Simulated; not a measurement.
**C₂H₅BCl₂O: single points with varied inputs**

Aim: run C₂H₅BCl₂O under a spread of inputs, and see what each costs and gives.

Program: an electronic-structure code, Gaussian basis. Level of theory: the settings change from run to run. These are calculated values, not measurements.

### Step 1. The molecule

The structure was relaxed beforehand with PBE0-D4 in a triple-zeta def2 set.

11 atoms, charge 0, spin multiplicity 1.

Atoms are counted from 1 here; the program's logs count them from 0.

Bond lengths: C1–B2 1.582 Å, C1–H7 1.094 Å, C1–H8 1.095 Å, C1–H9 1.093 Å, B2–C3 1.582 Å, B2–Cl5 1.951 Å, B2–H10 1.202 Å, C3–O4 1.288 Å, C3–Cl6 1.713 Å, O4–H11 0.971 Å. Angles: B2–C1–H7 113.6°, B2–C1–H8 110.8°, B2–C1–H9 109.9°, H7–C1–H8 107.9°, H7–C1–H9 107.5°, H8–C1–H9 106.9°, C1–B2–C3 118.2°, C1–B2–Cl5 112.8°, C1–B2–H10 119.0°, C3–B2–Cl5 84.1°, C3–B2–H10 109.1°, Cl5–B2–H10 108.1°, B2–C3–O4 122.5°, B2–C3–Cl6 123.2°, O4–C3–Cl6 114.3°, C3–O4–H11 112.3°.

### Step 2. PBEsol/def2-mTZVP

This run has multiplicity 3, restricted open-shell orbitals, coordinates scaled by 1.25, a grid of angular degree 47, the search for lower states set to off.

File in.yaml:

```yaml
crystal:
  periodic: [false, false, false]
  atoms:
    - {symbol: C, position_ang: [0.464712, -1.586032, -1.177373]}
    - {symbol: B, position_ang: [0.004870, -0.666651, 0.511940]}
    - {symbol: C, position_ang: [-0.490820, 1.246048, 0.428681]}
    - {symbol: O, position_ang: [-1.430029, 1.944413, 1.534020]}
    - {symbol: Cl, position_ang: [1.967639, 0.152440, 1.705365]}
    - {symbol: Cl, position_ang: [0.187671, 2.566055, -1.114256]}
    - {symbol: H, position_ang: [1.296256, -0.861607, -1.984967]}
    - {symbol: H, position_ang: [-0.664262, -1.883432, -1.893011]}
    - {symbol: H, position_ang: [1.086508, -2.772141, -0.907273]}
    - {symbol: H, position_ang: [-0.885664, -1.362512, 1.502139]}
    - {symbol: H, position_ang: [-1.455258, 3.152294, 1.420486]}
basis:
  gaussian: {orbitals: def2-mTZVP, final_grid: {core_spheres: 20, valence_spheres: 16, degree: 47}}
magnetization: {spin_polarized: false, initial_magnetization: 2}
hamiltonian: {xc: {name: PBEsol}}
scf: {lower_state_search: off}
output: {forces: true}
```

Launch:

```
> dft run in.yaml --threads 4 --pin off --events-out ev --progress --plain --max-ram 10444MiB
```

The program printed (excerpt; [...] marks lines left out):

```text
Functional definition: PBEsol
  name "PBEsol"
  cite "Perdew et al., Phys. Rev. Lett. 100, 136406 (2008) doi:10.1103/PhysRevLett.100.136406"
  cite "Perdew, Burke & Ernzerhof, Phys. Rev. Lett. 77, 3865 (1996) doi:10.1103/PhysRevLett.77.3865"
  parent pbesol
[...]
1372 factors; their error is unknown
[...]
mean field -29842.15420696 eV, -1096.6789393673 hartree, gradient 2.6e-6 eV, S^2 2.000000; 0 other end points of the search recorded, 0 dependent functions left out
[...]
reference -29842.15425464 eV, -1096.6789411193 hartree; 33, 31 occupied and 107, 109 virtual orbitals, 1372 factors
Total energy: -29842.15425464 eV, -1096.6789411193 hartree
Atom 0 at     0.464712    -1.586032    -1.177373 Å, force     0.483403    -0.852204    -0.818267 eV/Å
Atom 1 at     0.004870    -0.666651     0.511940 Å, force    -0.762817     1.327372    -0.924704 eV/Å
Atom 2 at    -0.490820     1.246048     0.428681 Å, force    -1.375709     0.756473     1.441408 eV/Å
Atom 3 at    -1.430029     1.944413     1.534020 Å, force     2.417509     2.539875    -3.620059 eV/Å
Atom 4 at     1.967639     0.152440     1.705365 Å, force    -1.036455    -0.897519    -0.701814 eV/Å
Atom 5 at     0.187671     2.566055    -1.114256 Å, force    -1.035471    -1.891200     2.202957 eV/Å
Atom 6 at     1.296256    -0.861607    -1.984967 Å, force    -2.592826    -2.085158     2.655277 eV/Å
Atom 7 at    -0.664262    -1.883432    -1.893011 Å, force     3.331283     1.030695     2.373752 eV/Å
Atom 8 at     1.086508    -2.772141    -0.907273 Å, force    -1.916638     3.679507    -0.729233 eV/Å
Atom 9 at    -0.885664    -1.362512     1.502139 Å, force     1.955947     1.493552    -1.942623 eV/Å
Atom 10 at    -1.455258     3.152294     1.420486 Å, force     0.531774    -5.101394     0.063305 eV/Å
Dipole moment:    -0.155929    -0.098328    -0.084095 e Å
Checks for a lower state left out: stability, starts, cluster_reference, orbital_swaps, neighbouring_geometries, increment
```

It took 4.4 s on 4 threads of AMD EPYC 7B13, shared host.

Largest force 5.129 eV/Å, dipole 0.97 D.

### Step 3. r2SCANh/6-31G

Set apart from the defaults: density fitting with def2-universal-jkfit, a point charge of 0.50 e beside it, D4 dispersion.

File in.yaml:

```yaml
crystal:
  periodic: [false, false, false]
  atoms:
    - {symbol: C, position_ang: [0.371770, -1.268826, -0.941898]}
    - {symbol: B, position_ang: [0.003896, -0.533321, 0.409552]}
    - {symbol: C, position_ang: [-0.392656, 0.996838, 0.342944]}
    - {symbol: O, position_ang: [-1.144024, 1.555530, 1.227216]}
    - {symbol: Cl, position_ang: [1.574112, 0.121952, 1.364292]}
    - {symbol: Cl, position_ang: [0.150137, 2.052844, -0.891405]}
    - {symbol: H, position_ang: [1.037005, -0.689285, -1.587973]}
    - {symbol: H, position_ang: [-0.531409, -1.506746, -1.514409]}
    - {symbol: H, position_ang: [0.869207, -2.217713, -0.725819]}
    - {symbol: H, position_ang: [-0.708531, -1.090009, 1.201711]}
    - {symbol: H, position_ang: [-1.164207, 2.521836, 1.136389]}
basis:
  gaussian: {orbitals: 6-31G, fitting: {mean_field: def2-universal-jkfit}, point_charges: [{charge: 0.50, position_ang: [6.315, -0.320, -0.373]}]}
hamiltonian: {xc: {name: r2SCANh}, dispersion: d4}
output: {forces: true}
```

The command is unchanged.

The program printed (excerpt; [...] marks lines left out):

```text
Functional definition: r2SCANh
  name "r2SCANh"
  cite "Bursch, Neugebauer, Ehlert & Grimme, J. Chem. Phys. 156, 134105 (2022) doi:10.1063/5.0086040"
  cite "Furness, Kaplan, Ning, Perdew & Sun, J. Phys. Chem. Lett. 11, 8208 (2020) doi:10.1021/acs.jpclett.0c02405"
  cite "Furness, Kaplan, Ning, Perdew & Sun, J. Phys. Chem. Lett. 11, 9248 (2020) doi:10.1021/acs.jpclett.0c03077"
  parent r2scan
[...]
648 factors; integrals over basis functions are off by at most 4.5e-2 eV
[...]
mean field -29915.80339441 eV, -1099.3854970846 hartree, gradient 4.2e-5 eV, S^2 0.000000; 0 other end points of the search recorded, 0 dependent functions left out
[...]
reference -29915.80340128 eV, -1099.3854973373 hartree; 32, 32 occupied and 40, 40 virtual orbitals, 648 factors
Total energy: -29915.88164144 eV, -1099.3883726099 hartree
[...]
Atom 1 at     0.003896    -0.533321     0.409552 Å, force    -1.008687    -0.374510    -0.393841 eV/Å
Atom 2 at    -0.392656     0.996838     0.342944 Å, force    -0.086061    -2.252970     0.230026 eV/Å
Atom 3 at    -1.144024     1.555530     1.227216 Å, force    -0.648545     0.279051     0.846839 eV/Å
Atom 4 at     1.574112     0.121952     1.364292 Å, force     1.311968     0.138965     0.720367 eV/Å
Atom 5 at     0.150137     2.052844    -0.891405 Å, force     0.779031     1.364617    -1.808644 eV/Å
Atom 6 at     1.037005    -0.689285    -1.587973 Å, force     0.055420     0.068159    -0.073979 eV/Å
Atom 7 at    -0.531409    -1.506746    -1.514409 Å, force    -0.060347    -0.004382    -0.018130 eV/Å
Atom 8 at     0.869207    -2.217713    -0.725819 Å, force     0.021105    -0.085488     0.045763 eV/Å
Atom 9 at    -0.708531    -1.090009     1.201711 Å, force     0.086715     0.026733    -0.065031 eV/Å
Atom 10 at    -1.164207     2.521836     1.136389 Å, force    -0.423266     0.782021     0.439971 eV/Å
Dipole moment:    -0.638676     0.841584    -0.264480 e Å
```

Wall time 1.5 s (4 threads of AMD EPYC 7B13, shared host).

Largest force 2.396 eV/Å, dipole 5.23 D.

### Step 4. wB97/6-31G*

Set apart from the defaults: density fitting with def2-universal-jkfit, high accuracy.

Changes to in.yaml since step 3:

```diff
@@ -15,4 +15,5 @@
 basis:
-  gaussian: {orbitals: 6-31G, fitting: {mean_field: def2-universal-jkfit}, point_charges: [{charge: 0.50, position_ang: [6.315, -0.320, -0.373]}]}
-hamiltonian: {xc: {name: r2SCANh}, dispersion: d4}
+  gaussian: {orbitals: "6-31G*", fitting: {mean_field: def2-universal-jkfit}}
+hamiltonian: {xc: {name: wB97}}
+accuracy: high
 output: {forces: true}
```

Same command.

The program printed (excerpt; [...] marks lines left out):

```text
Functional definition: wB97
  name "wB97"
  cite "Chai & Head-Gordon, J. Chem. Phys. 128, 084106 (2008) doi:10.1063/1.2834918"
  cite "Becke, J. Chem. Phys. 107, 8554 (1997) doi:10.1063/1.475007"
[...]
  # The coefficients of nought are those of the uniform gas.
[...]
      + integral(e_c_pw_opposite_spin*poly(b97_u_opposite, 1, cos1, cos2, cos3, cos4))
648 factors; integrals over basis functions are off by at most 7.7e-2 eV
648 factors; integrals over basis functions are off by at most 4.2e-7 eV
[...]
mean field -29921.93336422 eV, -1099.6107693203 hartree, gradient 6.2e-8 eV, S^2 0.000000; 0 other end points of the search recorded, 0 dependent functions left out
[...]
reference -29921.93336345 eV, -1099.6107692917 hartree; 32, 32 occupied and 76, 76 virtual orbitals, 648 factors
Total energy: -29921.93336345 eV, -1099.6107692917 hartree
[...]
Atom 1 at     0.003896    -0.533321     0.409552 Å, force     0.208158    -0.224554     0.374847 eV/Å
Atom 2 at    -0.392656     0.996838     0.342944 Å, force    -0.150221     0.231475    -0.403044 eV/Å
Atom 3 at    -1.144024     1.555530     1.227216 Å, force    -0.114955    -0.151470     0.245705 eV/Å
Atom 4 at     1.574112     0.121952     1.364292 Å, force     0.104923    -0.100480     0.051035 eV/Å
Atom 5 at     0.150137     2.052844    -0.891405 Å, force     0.040370     0.066355    -0.074012 eV/Å
Atom 6 at     1.037005    -0.689285    -1.587973 Å, force     0.108392     0.074759    -0.101758 eV/Å
Atom 7 at    -0.531409    -1.506746    -1.514409 Å, force    -0.104539    -0.035629    -0.079842 eV/Å
Atom 8 at     0.869207    -2.217713    -0.725819 Å, force     0.067465    -0.106710     0.036417 eV/Å
Atom 9 at    -0.708531    -1.090009     1.201711 Å, force    -0.098475    -0.045003     0.064845 eV/Å
Atom 10 at    -1.164207     2.521836     1.136389 Å, force    -0.043623     0.304944     0.027605 eV/Å
Dipole moment:    -0.595492     0.868232    -0.237251 e Å
```

It took 9 s on 4 threads of AMD EPYC 7B13, shared host.

Largest force 0.488 eV/Å, dipole 5.18 D.

### Step 5. B97/def2-SVPD

Changes to in.yaml since step 4:

```diff
@@ -15,5 +15,4 @@
 basis:
-  gaussian: {orbitals: "6-31G*", fitting: {mean_field: def2-universal-jkfit}}
-hamiltonian: {xc: {name: wB97}}
-accuracy: high
+  gaussian: {orbitals: def2-SVPD}
+hamiltonian: {xc: {name: B97}}
 output: {forces: true}
```

The command is unchanged.

The program printed (excerpt; [...] marks lines left out):

```text
Functional definition: B97
  name "B97"
  cite "Becke, J. Chem. Phys. 107, 8554 (1997) doi:10.1063/1.475007"
[...]
      + integral(e_c_pw_opposite_spin*poly(b97_u_opposite, cos0, cos1, cos2))
1554 factors; their error is unknown
[...]
mean field -29908.59349946 eV, -1099.1205383324 hartree, gradient 6.8e-5 eV, S^2 0.000000; 0 other end points of the search recorded, 0 dependent functions left out
[...]
reference -29908.59353536 eV, -1099.1205396517 hartree; 32, 32 occupied and 145, 145 virtual orbitals, 1554 factors
Total energy: -29908.59353536 eV, -1099.1205396517 hartree
Atom 0 at     0.371770    -1.268826    -0.941898 Å, force    -0.017444    -0.024667     0.023217 eV/Å
Atom 1 at     0.003896    -0.533321     0.409552 Å, force    -0.141535    -0.114558    -0.093230 eV/Å
Atom 2 at    -0.392656     0.996838     0.342944 Å, force    -0.184553    -0.319124     0.210707 eV/Å
Atom 3 at    -1.144024     1.555530     1.227216 Å, force    -0.210884     0.132286     0.223755 eV/Å
Atom 4 at     1.574112     0.121952     1.364292 Å, force     0.459125     0.029328     0.293249 eV/Å
Atom 5 at     0.150137     2.052844    -0.891405 Å, force     0.220954     0.491152    -0.572986 eV/Å
Atom 6 at     1.037005    -0.689285    -1.587973 Å, force     0.188787     0.148005    -0.189088 eV/Å
Atom 7 at    -0.531409    -1.506746    -1.514409 Å, force    -0.251282    -0.068784    -0.162033 eV/Å
Atom 8 at     0.869207    -2.217713    -0.725819 Å, force     0.143178    -0.279891     0.053088 eV/Å
Atom 9 at    -0.708531    -1.090009     1.201711 Å, force    -0.128462    -0.118418     0.146604 eV/Å
Atom 10 at    -1.164207     2.521836     1.136389 Å, force    -0.077883     0.124671     0.066719 eV/Å
Dipole moment:    -0.476453     0.781015    -0.197084 e Å
```

Wall time 5.5 s (4 threads of AMD EPYC 7B13, shared host).

Largest force 0.786 eV/Å, dipole 4.50 D.

### Step 6. LC-wPBE/def2-TZVP

Changes to in.yaml since step 5:

```diff
@@ -15,4 +15,4 @@
 basis:
-  gaussian: {orbitals: def2-SVPD}
-hamiltonian: {xc: {name: B97}}
+  gaussian: {orbitals: def2-TZVP}
+hamiltonian: {xc: {name: LC-wPBE}}
 output: {forces: true}
```

The command is unchanged.

The program printed (excerpt; [...] marks lines left out):

```text
Functional definition: LC-wPBE
  name "LC-wPBE"
  cite "Vydrov & Scuseria, J. Chem. Phys. 125, 234109 (2006) doi:10.1063/1.2409292"
  cite "Heyd & Scuseria, J. Chem. Phys. 120, 7274 (2004) doi:10.1063/1.1668634"
  cite "Ernzerhof & Perdew, J. Chem. Phys. 109, 3313 (1998) doi:10.1063/1.476928"
  cite "Perdew, Burke & Ernzerhof, Phys. Rev. Lett. 77, 3865 (1996) doi:10.1103/PhysRevLett.77.3865"
  parent pbe
[...]
1412 factors; their error is unknown
421 factors; integrals over basis functions are off by at most 1.8e-5 eV
[...]
mean field -29916.76533365 eV, -1099.4208476996 hartree, gradient 2.3e-5 eV, S^2 0.000000; 0 other end points of the search recorded, 0 dependent functions left out
[...]
reference -29916.76533365 eV, -1099.4208476999 hartree; 32, 32 occupied and 196, 196 virtual orbitals, 1412 factors
Total energy: -29916.76533365 eV, -1099.4208476999 hartree
[...]
Atom 1 at     0.003896    -0.533321     0.409552 Å, force     0.164020    -0.021111     0.175672 eV/Å
Atom 2 at    -0.392656     0.996838     0.342944 Å, force    -0.110359     0.319871    -0.152297 eV/Å
Atom 3 at    -1.144024     1.555530     1.227216 Å, force     0.198945    -0.096355    -0.175879 eV/Å
Atom 4 at     1.574112     0.121952     1.364292 Å, force    -0.149376    -0.053756    -0.094825 eV/Å
Atom 5 at     0.150137     2.052844    -0.891405 Å, force    -0.107284    -0.203381     0.289132 eV/Å
Atom 6 at     1.037005    -0.689285    -1.587973 Å, force    -0.029182    -0.029915     0.042400 eV/Å
Atom 7 at    -0.531409    -1.506746    -1.514409 Å, force     0.050826     0.014320     0.034276 eV/Å
Atom 8 at     0.869207    -2.217713    -0.725819 Å, force    -0.028522     0.061859    -0.000045 eV/Å
Atom 9 at    -0.708531    -1.090009     1.201711 Å, force     0.024045     0.020542    -0.045881 eV/Å
Atom 10 at    -1.164207     2.521836     1.136389 Å, force    -0.006294     0.012111     0.002300 eV/Å
Dipole moment:    -0.520553     0.853339    -0.222605 e Å
```

Run time: 3.2 s. Hardware: 4 threads of AMD EPYC 7B13, shared host.

Largest force 0.371 eV/Å, dipole 4.92 D.

(Continued in part 2 of 2.)
